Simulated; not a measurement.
# ZnCl3: candidate structures

Aim: relax 2 candidate structures of ZnCl3 by the same steps and rank them by energy.

Method: DFT PBE, scalar-relativistic, plane waves, PAW.

1 further run of the same task is left out (it didn't finish).

## 1. The starting structure

Symmetry: P6_3/m, No. 176, hexagonal system. Conventional cell: a = 9.806 Å, b = 9.806 Å, c = 2.910 Å, α = 90.00°, β = 90.00°, γ = 120.00°. Zn (site symmetry -6) has 6 Cl at 2.46 Å as nearest neighbours. Cl (site symmetry m) is surrounded by 2 Zn at 2.46 Å.

Coordinates:

```
CELL_PARAMETERS angstrom
9.80571 0.00000 0.00000
-4.90285 8.49199 0.00000
0.00000 0.00000 2.90956
ATOMIC_POSITIONS crystal
Zn 0.33333 0.66667 0.25000
Zn 0.66667 0.33333 0.75000
Cl 0.71904 0.16252 0.25000
Cl 0.55651 0.71904 0.75000
Cl 0.28096 0.83748 0.75000
Cl 0.44349 0.28096 0.25000
Cl 0.83748 0.55651 0.25000
Cl 0.16252 0.44349 0.75000
```

This is candidate A: structure listed in a database for this formula (P6_3/m, No. 176).

## 2. A first look at the start (candidate A)

The input, input.yaml:

```yaml
crystal:
  lattice:
    - [9.8057062174, 0.0, 0.0]
    - [-4.9028531087, 8.4919906863, 0.0]
    - [0.0, 0.0, 2.909555]
  atoms:
    - { symbol: Zn, position: [0.33333333, 0.66666667, 0.25] }
    - { symbol: Zn, position: [0.66666667, 0.33333333, 0.75] }
    - { symbol: Cl, position: [0.719036, 0.162521, 0.25] }
    - { symbol: Cl, position: [0.556515, 0.719036, 0.75] }
    - { symbol: Cl, position: [0.280964, 0.837479, 0.75] }
    - { symbol: Cl, position: [0.443485, 0.280964, 0.25] }
    - { symbol: Cl, position: [0.837479, 0.556515, 0.25] }
    - { symbol: Cl, position: [0.162521, 0.443485, 0.75] }
basis:
  ecutwfc: 420
kpoints:
  mp_grid: { grid: [3, 3, 6] }
hamiltonian:
  xc: pbe
scf:
  occupations: { method: gaussian, width: 0.1 }
  lower_state_search: "off"
output:
  forces: true
  stress: true
  eigenvalues: true
```

Started as:

```sh
> dft run input.yaml --threads 1 --pin off --max-ram 2560MiB --backend cpu --events-out ev --progress --plain --runs-dir out
```

The log of the run, shortened:

```text
[...]
SCF converged after 7 iterations
Free energy (F): -13119.564404 eV
[...]
E sigma→0 (E₀):  -13119.564404 eV
Entropy (-TS):   -0.000000 eV (-0.000 meV/atom)
Fermi energy:    0.052891 eV
[...]
--- Forces (eV/Å), atoms counted from 1 ---
  atom   1  Zn    -0.00000000    -0.00000000     0.00000000
  atom   2  Zn     0.00000000     0.00000000     0.00000000
  atom   3  Cl     0.03405185    -0.01725524     0.00000000
  atom   4  Cl     0.03196940     0.02086215     0.00000000
  atom   5  Cl    -0.03405185     0.01725524     0.00000000
  atom   6  Cl    -0.03196940    -0.02086215     0.00000000
  atom   7  Cl    -0.00208245     0.03811739     0.00000000
  atom   8  Cl     0.00208245    -0.03811739     0.00000000
[...]
--- Stress (GPa, compression-positive) ---
        0.465130      -0.000000       0.000000
        0.000000       0.465130       0.000000
        0.000000       0.000000      -0.037372
  P = ⅓ Tr σ = 0.2976 GPa (2.976 kbar)
--- Band table (eV; the first three rows and the last of 12) ---
[...]
```

It took 7.3 s on 1 thread of Arm Neoverse V1, shared host; peak memory 0.47 GiB.

From the probe: pressure 0.3 GPa, largest force 0.04 eV/Å, gap on this mesh none (metal). The gap decides the next run's mesh: 6×6×12 points.

## 3. Relaxing cell and atoms (candidate A)

input.yaml: that of step 2 with these lines changed.

```diff
@@ -17,3 +17,3 @@
 kpoints:
-  mp_grid: { grid: [3, 3, 6] }
+  mp_grid: { grid: [6, 6, 12] }
 hamiltonian:
@@ -22,3 +22,2 @@
   occupations: { method: gaussian, width: 0.1 }
-  lower_state_search: "off"
 output:
@@ -27 +26,6 @@
   eigenvalues: true
+relax:
+  adjacent_minimum: "off"
+  f_tol: 0.01
+  max_steps: 80
+  cell: { stress_tol: 0.05 }
```

Started as:

```sh
> dft run input.yaml --threads 1 --pin off --max-ram 2560MiB --backend cpu --events-out ev --progress --plain --runs-dir out
```

The log of the run:

```text
Warning: RAYON_NUM_THREADS=1 ignored (pool sized by the plan → 1); use --threads N
Engine: dft, aarch64-unknown-linux-gnu
Pseudopotentials: kind: paw
Pseudopotential: Zn, paw, valence charge 12, recommended cutoff 420 eV (normal), Zn.paw
Pseudopotential: Cl, paw, valence charge 7, recommended cutoff 420 eV (normal), Cl.paw
Functional definition: PBE
  parameter kappa = 0.804
  parameter beta = 0.06672455060314922
  exchange = pbe_x(kappa = kappa, mu = beta*pi^2/3)
  correlation = pbe_c(beta = beta)
Crystal: 8 atoms, lattice volume = 242.279 Å³
Basis set: ecut = 420 eV, 4701 PW (Γ), exchange–correlation on 144×144×40 points (8 copies of the dense FFT grid, shifted against one another)
Bands: 41, of which v1, the nominal top of the filled ones, is band 33 counted from 1 (32 counted from 0)
Symmetry: 12 space group operations
Space group: P63/m (ITA 176), of the structure as read, at distance tolerance 6.2e-5 Å
k-points: 56 of 432
Non-local potential: Zn, projectors of the file, l = 0: 2, l = 1: 2, l = 2: 3, l = 3: 1
Non-local potential: Cl, projectors of the file, l = 0: 2, l = 1: 2, l = 2: 2
PAW form: soft (Blöchl's): semilocal exchange-correlation on the pseudo side does not see the compensation charge
PAW one-centre angular grid: Zn, 590 points (default); XC on 64 Gauss nodes
PAW one-centre angular grid: Cl, 110 points (default); XC on 64 Gauss nodes
Initial density: superposition of atomic densities (neutral atoms: chi_scale 0, normalization atom), corrected by the library's trained network
Initial wavefunctions: pseudopotential atomic-orbital guess
Functional: x = pbe(κ = 0.804, μ = 0.2195149727645171), c = pbe(β = 0.06672455060314922)
SCF iter   1: F=—  HF=-13119.367001 eV  |F-HF|=—  |Δ(HF+E_count)|=         —  Δρ=2.63e-3  dr2=1.28e-2  ethr=1.77e-3  ⟨swp⟩=8.1  Hψ=10857  notcnv=0  defer=58
preconditioner: auto → LDOS  [metal: Δε(μ)=0.003 eV  Ē_g=11.154 eV  σ=0.100 eV  W_gap=0.02  n_scr=32 (ndim 8)  ℏωp=19.4 eV  f_vac=0.234  D(μ)=6.14/eV (n_scr^D=30)  β→1.0]
SCF iter   2: F=—  HF=-13119.365332 eV  |F-HF|=—  |Δ(HF+E_count)|=   1.67e-3  Δρ=1.51e-3  dr2=3.86e-3  ethr=1.94e-5  ⟨swp⟩=2.0  Hψ=4809  notcnv=0  defer=78
SCF iter   3: F=—  HF=-13119.364277 eV  |F-HF|=—  |Δ(HF+E_count)|=   1.05e-3  Δρ=8.51e-4  dr2=1.12e-3  ethr=5.84e-6  ⟨swp⟩=2.0  Hψ=3725  notcnv=0  defer=78
SCF iter   4: F=—  HF=-13119.363669 eV  |F-HF|=—  |Δ(HF+E_count)|=   6.08e-4  Δρ=2.16e-4  dr2=9.57e-5  ethr=1.69e-6  ⟨swp⟩=2.6  Hψ=3438  notcnv=0  defer=78
SCF iter   5: F=—  HF=-13119.363524 eV  |F-HF|=—  |Δ(HF+E_count)|=   1.45e-4  Δρ=3.69e-5  dr2=1.80e-6  ethr=1.45e-7  ⟨swp⟩=2.0  Hψ=3760  notcnv=0  defer=78
SCF iter   6: F=—  HF=-13119.363524 eV  |F-HF|=—  |Δ(HF+E_count)|=   1.86e-7  Δρ=7.65e-6  dr2=1.80e-7  ethr=2.73e-9  ⟨swp⟩=2.0  Hψ=3737  notcnv=0  defer=78
SCF iter   7: F=-13119.363524 eV  HF=-13119.363524 eV  |F-HF|=1.04e-8  |Δ(HF+E_count)|=   4.32e-8  Δρ=3.04e-6  dr2=1.57e-8  ethr=1.52e-10  ⟨swp⟩=11.5  Hψ=10342  notcnv=0
SCF 1 converged in 7 iterations: F = -13119.363524 eV  dr2 = 1.57e-8
relax step   1: F+E_penalty+E_count = -13119.36352376 eV  Δ(F+E_penalty+E_count) = +0.000e0 eV  max|allowed force component| = 1.017e-1 eV/Å  Δτ_max = 0.0000 Å  P = +0.470 GPa  Ω = 242.279 Å³  (7 SCF iters, dr2 threshold 1.00e-7 eV, accepted)
Crystal: 8 atoms, lattice volume = 254.348 Å³
Basis set: ecut = 420 eV, 4941 PW (Γ), exchange–correlation on 144×144×40 points (8 copies of the dense FFT grid, shifted against one another)
Initial density: handed on by an earlier stage of this run
Initial wavefunctions: those handed on with the density
iter 1 solved again at ethr=1.18e-4 eV; its pass at ethr=3.10e-3 eV (dr2=7.76e-2 eV) is discarded
SCF iter   1: F=—  HF=-13119.434130 eV  |F-HF|=—  |Δ(HF+E_count)|=         —  Δρ=4.44e-3  dr2=7.71e-2  ethr=1.18e-4  ⟨swp⟩=1.8  Hψ=12140  notcnv=0
preconditioner: auto → LDOS  [insulator: Δε(μ)=0.138 eV  Ē_g=11.135 eV  σ=0.100 eV  W_gap=0.62  n_scr=32 (ndim 8)  ℏωp=18.9 eV  f_vac=0.281  D(μ)=2.99/eV (n_scr^D=12)  ε∞_Penn≈3.9  β→1.0]
SCF iter   2: F=—  HF=-13119.439092 eV  |F-HF|=—  |Δ(HF+E_count)|=   4.96e-3  Δρ=4.22e-3  dr2=9.08e-2  ethr=1.17e-4  ⟨swp⟩=2.2  Hψ=4274  notcnv=0
SCF iter   3: F=—  HF=-13119.411875 eV  |F-HF|=—  |Δ(HF+E_count)|=   2.72e-2  Δρ=3.42e-4  dr2=1.25e-4  ethr=1.17e-4  ⟨swp⟩=2.1  Hψ=4402  notcnv=0  defer=66
SCF iter   4: F=—  HF=-13119.411763 eV  |F-HF|=—  |Δ(HF+E_count)|=   1.12e-4  Δρ=8.13e-5  dr2=1.20e-5  ethr=1.89e-7  ⟨swp⟩=2.0  Hψ=4046  notcnv=0  defer=66
SCF iter   5: F=—  HF=-13119.411768 eV  |F-HF|=—  |Δ(HF+E_count)|=   5.11e-6  Δρ=4.04e-5  dr2=2.45e-6  ethr=1.82e-8  ⟨swp⟩=2.0  Hψ=3710  notcnv=0  defer=66
SCF iter   6: F=-13119.411767 eV  HF=-13119.411767 eV  |F-HF|=2.17e-7  |Δ(HF+E_count)|=   7.06e-7  Δρ=8.26e-6  dr2=8.47e-8  ethr=1.21e-9  ⟨swp⟩=11.0  Hψ=11275  notcnv=0
SCF 2 converged in 6 iterations: F = -13119.411767 eV  dr2 = 8.47e-8
relax step   2: F+E_penalty+E_count = -13119.41176715 eV  Δ(F+E_penalty+E_count) = -4.824e-2 eV  max|allowed force component| = 1.331e-2 eV/Å  Δτ_max = 0.0573 Å  P = +0.075 GPa  Ω = 254.348 Å³  energy of the carried Pulay correction = -1.931e-3 eV  (6 SCF iters, dr2 threshold 8.00e-7 eV, accepted)
Crystal: 8 atoms, lattice volume = 258.845 Å³
Basis set: ecut = 420 eV, 5085 PW (Γ), exchange–correlation on 144×144×40 points (8 copies of the dense FFT grid, shifted against one another)
iter 1 solved again at ethr=1.04e-5 eV; its pass at ethr=3.10e-3 eV (dr2=6.89e-3 eV) is discarded
SCF iter   1: F=—  HF=-13119.418120 eV  |F-HF|=—  |Δ(HF+E_count)|=         —  Δρ=1.43e-3  dr2=7.13e-3  ethr=1.04e-5  ⟨swp⟩=2.0  Hψ=10682  notcnv=0
preconditioner: auto → LDOS  [insulator: Δε(μ)=0.149 eV  Ē_g=11.190 eV  σ=0.100 eV  W_gap=0.66  n_scr=32 (ndim 8)  ℏωp=18.8 eV  f_vac=0.295  D(μ)=2.86/eV (n_scr^D=12)  ε∞_Penn≈3.8  β→1.0]
SCF iter   2: F=—  HF=-13119.418611 eV  |F-HF|=—  |Δ(HF+E_count)|=   4.91e-4  Δρ=1.26e-3  dr2=8.36e-3  ethr=1.04e-5  ⟨swp⟩=2.0  Hψ=3832  notcnv=0
SCF iter   3: F=—  HF=-13119.416175 eV  |F-HF|=—  |Δ(HF+E_count)|=   2.44e-3  Δρ=1.07e-4  dr2=1.33e-5  ethr=1.04e-5  ⟨swp⟩=2.4  Hψ=3616  notcnv=0
SCF iter   4: F=—  HF=-13119.416082 eV  |F-HF|=—  |Δ(HF+E_count)|=   9.34e-5  Δρ=3.66e-5  dr2=2.12e-6  ethr=2.01e-8  ⟨swp⟩=2.0  Hψ=4552  notcnv=0
SCF iter   5: F=—  HF=-13119.416082 eV  |F-HF|=—  |Δ(HF+E_count)|=   1.17e-7  Δρ=1.17e-5  dr2=3.53e-7  ethr=3.21e-9  ⟨swp⟩=2.0  Hψ=3718  notcnv=0
SCF iter   6: F=-13119.416082 eV  HF=-13119.416082 eV  |F-HF|=4.16e-8  |Δ(HF+E_count)|=   9.41e-8  Δρ=5.45e-6  dr2=4.60e-8  ethr=1.01e-10  ⟨swp⟩=8.9  Hψ=11735  notcnv=0
SCF 3 converged in 6 iterations: F = -13119.416082 eV  dr2 = 4.60e-8
relax step   3: F+E_penalty+E_count = -13119.41608181 eV  Δ(F+E_penalty+E_count) = -4.315e-3 eV  max|allowed force component| = 1.077e-2 eV/Å  Δτ_max = 0.0197 Å  P = +0.083 GPa  Ω = 258.845 Å³  energy of the carried Pulay correction = -2.626e-3 eV  (6 SCF iters, dr2 threshold 6.65e-8 eV, accepted)
[... 12 lines left out ...]
relax step   4: F+E_penalty+E_count = -13119.42306310 eV  Δ(F+E_penalty+E_count) = -6.981e-3 eV  max|allowed force component| = 3.870e-2 eV/Å  Δτ_max = 0.0558 Å  P = -0.001 GPa  Ω = 271.354 Å³  energy of the carried Pulay correction = -4.498e-3 eV  (7 SCF iters, dr2 threshold 7.97e-8 eV, accepted)
[... 11 lines left out ...]
relax step   5: F+E_penalty+E_count = -13119.42511837 eV  Δ(F+E_penalty+E_count) = -2.055e-3 eV  max|allowed force component| = 8.733e-3 eV/Å  Δτ_max = 0.0289 Å  P = +0.047 GPa  Ω = 277.959 Å³  energy of the carried Pulay correction = -5.450e-3 eV  (6 SCF iters, dr2 threshold 9.36e-8 eV, accepted)
[... 12 lines left out ...]
relax step   6: F+E_penalty+E_count = -13119.42500968 eV  Δ(F+E_penalty+E_count) = +1.087e-4 eV  max|allowed force component| = 6.071e-3 eV/Å  Δτ_max = 0.0162 Å  P = +0.023 GPa  Ω = 281.974 Å³  energy of the carried Pulay correction = -6.017e-3 eV  (7 SCF iters, dr2 threshold 7.17e-9 eV, accepted)
[... 13 lines left out ...]
relax step   7: F+E_penalty+E_count = -13119.42489829 eV  Δ(F+E_penalty+E_count) = +1.114e-4 eV  max|allowed force component| = 5.579e-4 eV/Å  Δτ_max = 0.0054 Å  P = +0.001 GPa  Ω = 283.110 Å³  energy of the carried Pulay correction = -6.176e-3 eV  (8 SCF iters, accepted)
Initial wavefunctions: pseudopotential atomic-orbital guess (no wavefunctions were taken with the density)
iter 1 solved again at ethr=2.85e-7 eV; its pass at ethr=3.10e-3 eV (dr2=1.88e-4 eV) is discarded
SCF iter   1: F=—  HF=-13119.406704 eV  |F-HF|=—  |Δ(HF+E_count)|=         —  Δρ=6.09e-4  dr2=3.73e-5  ethr=2.85e-7  ⟨swp⟩=3.2  Hψ=17181  notcnv=0
preconditioner: auto → LDOS  [insulator: Δε(μ)=0.153 eV  Ē_g=11.161 eV  σ=0.100 eV  W_gap=0.68  n_scr=38 (ndim 8)  ℏωp=17.9 eV  f_vac=0.358  D(μ)=3.29/eV (n_scr^D=18)  ε∞_Penn≈3.6  β→1.0]
SCF iter   2: F=—  HF=-13119.432606 eV  |F-HF|=—  |Δ(HF+E_count)|=   2.59e-2  Δρ=2.09e-4  dr2=8.90e-5  ethr=5.66e-8  ⟨swp⟩=3.1  Hψ=5267  notcnv=0
SCF iter   3: F=—  HF=-13119.432462 eV  |F-HF|=—  |Δ(HF+E_count)|=   1.44e-4  Δρ=9.20e-5  dr2=1.10e-5  ethr=5.66e-8  ⟨swp⟩=2.1  Hψ=3757  notcnv=0
SCF iter   4: F=—  HF=-13119.432559 eV  |F-HF|=—  |Δ(HF+E_count)|=   9.69e-5  Δρ=1.69e-5  dr2=6.55e-7  ethr=1.67e-8  ⟨swp⟩=2.0  Hψ=3433  notcnv=0
SCF iter   5: F=—  HF=-13119.432654 eV  |F-HF|=—  |Δ(HF+E_count)|=   9.49e-5  Δρ=5.79e-6  dr2=1.06e-7  ethr=9.93e-10  ⟨swp⟩=2.0  Hψ=3800  notcnv=0
SCF iter   6: F=—  HF=-13119.432654 eV  |F-HF|=—  |Δ(HF+E_count)|=   2.53e-7  Δρ=9.02e-7  dr2=1.26e-9  ethr=1.60e-10  ⟨swp⟩=2.0  Hψ=3800  notcnv=0
SCF iter   7: F=-13119.432654 eV  HF=-13119.432654 eV  |F-HF|=4.60e-10  |Δ(HF+E_count)|=   1.49e-9  Δρ=2.02e-7  dr2=4.98e-11  ethr=1.00e-12  ⟨swp⟩=5.4  Hψ=11374  notcnv=0
SCF 8 converged in 7 iterations: F = -13119.432654 eV  dr2 = 4.98e-11
relax step   8: F+E_penalty+E_count = -13119.43265384 eV  Δ(F+E_penalty+E_count) = -7.756e-3 eV  max|allowed force component| = 1.579e-3 eV/Å  Δτ_max = 0.0000 Å  P = +0.013 GPa  Ω = 283.110 Å³  stress off target by 1.66e-2 GPa  SCF on the basis re-selected at this cell (its energy is not comparable with the rows above)  (7 SCF iters)
basis re-selected at this cell: Δ(F+E_penalty+E_count) = -7.756e-3 eV, ΔP = +0.012 GPa vs the last step (what re-selecting the basis moved, of the pressure what is left beyond the Pulay correction that the steps carried, after the strain that the cell walked since its last selection, with what the two solves' SCF thresholds leave and, on support functions, any second-order correction that the steps lacked; it is no measure of the basis error at this ecutwfc). This SCF's stress stands 1.66e-2 GPa from its target on what of the cell is left free (relax.cell.stress_tol is 5.00e-2 GPa) and its largest allowed force component is 1.58e-3 eV/Å (relax.f_tol is 1.00e-2 eV/Å): within both
SCF converged after 7 iterations
Free energy (F): -13119.432654 eV
Harris-Foulkes:  -13119.432654 eV  (|F-HF|=4.60e-10)
Internal energy: -13119.416160 eV  (E = F + TS)
E sigma→0 (E₀):  -13119.424407 eV
Entropy (-TS):   -0.016494 eV (-2.062 meV/atom)
Fermi energy:    -0.962837 eV
--- Per-component energies (eV) ---
  E_band       = -405.548949
  E_kinetic    = 1219.416955
  E_local      = -9743.324426  (includes V_loc(G=0)·N_el)
  E_nonlocal   = 1407.842078
  E_hartree    = 4162.006313
  E_xc         = -909.698872
  E_vxc        = -826.290968  (∫ρ·V_xc dr)
  E_paw        = -7618.128892  (= ΣΔE_a)
  E_vpaw       = -787.204941  (= ΣTr[D̂ρ^β])
  E_aug_tail   = -0.000182  (compensation charges beyond the density's cutoff)
  E_ewald      = -1637.529134
  E_smearing   = -0.016494  (= −TS)
  E_closure    = -0.000000  (closes the sum)
  Σ components = -13119.432654   (vs F -13119.432654, Δ=0.00e0)
--- Forces (eV/Å), atoms counted from 1 ---
  atom   1  Zn    -0.00000000     0.00000000    -0.00000000
  atom   2  Zn     0.00000000     0.00000000     0.00000000
  atom   3  Cl    -0.00062876     0.00146011     0.00000000
  atom   4  Cl    -0.00157887     0.00018553     0.00000000
  atom   5  Cl     0.00062876    -0.00146011    -0.00000000
  atom   6  Cl     0.00157887    -0.00018553    -0.00000000
  atom   7  Cl    -0.00095011    -0.00127457     0.00000000
  atom   8  Cl     0.00095011     0.00127457    -0.00000000
  max |Σ_I F_I| component: 4.34e-19 eV/Å
--- Stress (GPa, compression-positive) ---
        0.016610       0.000000      -0.000000
       -0.000000       0.016610       0.000000
       -0.000000       0.000000       0.006123
  P = ⅓ Tr σ = 0.0131 GPa (0.131 kbar)
--- Band table (eV; the first three rows and the last of 56) ---
  k-point 0: bands = ["-15.5316", "-15.4840", "-14.9886", "-14.9886", "-14.9860", "-14.9860", "-7.0321", "-7.0173", "-6.4767", "-6.4767", "-6.4621", "-6.4621", "-6.4516", "-6.4516", "-6.4515", "-6.4515", "-5.3112", "-5.2737", "-3.5911", "-3.5911", "-3.5566", "-3.5566", "-2.4388", "-2.4388", "-2.1972", "-2.0674", "-2.0521", "-2.0521", "-1.0351", "-1.0081", "-0.4966", "-0.4966", "-0.4942", "-0.4942", "3.4619", "4.0917", "6.3272", "6.3648", "6.3648", "6.6390", "7.1897"]
  k-point 1: bands = ["-15.4724", "-15.4257", "-14.9395", "-14.9395", "-14.9370", "-14.9370", "-6.9734", "-6.9597", "-6.5108", "-6.5108", "-6.5060", "-6.5060", "-6.4450", "-6.4450", "-6.4379", "-6.4379", "-5.2869", "-5.2525", "-3.5025", "-3.5025", "-3.4791", "-3.4791", "-2.3909", "-2.3909", "-2.1517", "-2.0252", "-2.0197", "-2.0197", "-1.4397", "-1.4274", "-0.8494", "-0.8494", "-0.8445", "-0.8445", "3.6390", "4.1970", "6.3547", "6.5366", "6.5366", "6.7172", "7.3122"]
  k-point 2: bands = ["-15.3039", "-15.2600", "-14.8004", "-14.8004", "-14.7981", "-14.7981", "-6.8159", "-6.8051", "-6.5908", "-6.5908", "-6.5901", "-6.5901", "-6.4369", "-6.4369", "-6.4303", "-6.4303", "-5.2192", "-5.1963", "-3.2867", "-3.2867", "-3.2731", "-3.2731", "-2.3729", "-2.3608", "-2.2550", "-2.2550", "-2.0230", "-1.9311", "-1.9311", "-1.9069", "-1.6788", "-1.6788", "-1.6527", "-1.6527", "3.9508", "4.2937", "6.3180", "6.9430", "6.9430", "6.9559", "7.4616"]
  k-point 55: bands = ["-14.4537", "-14.4537", "-14.1347", "-14.1347", "-14.1347", "-14.1347", "-6.6838", "-6.6838", "-6.6836", "-6.6836", "-6.6589", "-6.6589", "-6.6586", "-6.6586", "-6.5835", "-6.5835", "-5.3720", "-5.3720", "-4.4272", "-4.4272", "-4.4261", "-4.4261", "-4.0564", "-4.0564", "-2.0487", "-2.0487", "-2.0461", "-2.0461", "-1.4941", "-1.4941", "-1.4938", "-1.4938", "-1.3929", "-1.3929", "2.6933", "2.6933", "6.1283", "6.1283", "6.1687", "6.1687", "7.0027"]
--- Relaxed structure (7 steps of the walk, 7 accepted, 1 SCFs on fresh bases) ---
  F+E_penalty+E_count = -13119.43265384 eV   max|allowed force component| = 1.579e-3 eV/Å   (the final SCF, on the basis selected at the relaxed cell)
  cell:  # Å, volume = 283.1103 Å³
    - [10.472581963913573, 1.3729521890900852e-18, 0.0]
    - [-5.236290981956786, 9.06952202396388, 0.0]
    - [0.0, 0.0, 2.9806943630463993]
  atoms:
    - { symbol: Zn, position: [0.3333333333333333, 0.6666666666666666, 0.24999999999999997] }
    - { symbol: Zn, position: [0.6666666666666665, 0.3333333333333333, 0.7499999999999999] }
    - { symbol: Cl, position: [0.723517434529841, 0.18225805680224616, 0.24999999999999997] }
    - { symbol: Cl, position: [0.5412593777275949, 0.7235174345298412, 0.7499999999999999] }
    - { symbol: Cl, position: [0.2764825654701588, 0.817741943197754, 0.7499999999999999] }
    - { symbol: Cl, position: [0.45874062227240486, 0.27648256547015876, 0.24999999999999997] }
    - { symbol: Cl, position: [0.8177419431977537, 0.5412593777275952, 0.24999999999999997] }
    - { symbol: Cl, position: [0.1822580568022462, 0.458740622272405, 0.7499999999999999] }
```

Wall time 5.4 min (1 thread of Arm Neoverse V1, shared host); peak memory 0.77 GiB.

Step by step:

```
step  E - E(step 1) (eV/cell)  largest force component (eV/Å)  pressure (GPa)  volume (Å³)
   1                   0.0000                          0.1017            0.47       242.28
   2                  -0.0482                          0.0133            0.08       254.35
   3                  -0.0526                          0.0108            0.08       258.84
   4                  -0.0595                          0.0387            0.00       271.35
   5                  -0.0616                          0.0087            0.05       277.96
   6                  -0.0615                          0.0061            0.02       281.97
   7                  -0.0614                          0.0006            0.00       283.11
   8                  -0.0691                          0.0016            0.01       283.11
```

Step 1 is the start. Step 8 repeats the geometry before it on a plane-wave basis chosen anew for that cell, so its energy need not be comparable with the rows above.

|  | before | after | change |
| --- | --- | --- | --- |
| a (Å) | 9.806 | 10.473 | +6.8 % |
| b (Å) | 9.806 | 10.473 | +6.8 % |
| c (Å) | 2.910 | 2.981 | +2.4 % |
| volume (Å³/atom) | 30.28 | 35.39 | +16.9 % |
| shortest distance (Å) | 2.459 | 2.454 | -0.2 % |
| space group (0.01 Å) | P6_3/m | P6_3/m | same |

The end holds layers, chains or molecules that no bond joins, and this functional has no dispersion term, so the space between them comes out too large.

Forces and stress were held to the start's 12 operations: a distortion of lower symmetry was not tested.

(Continued in part 2 of 4.)
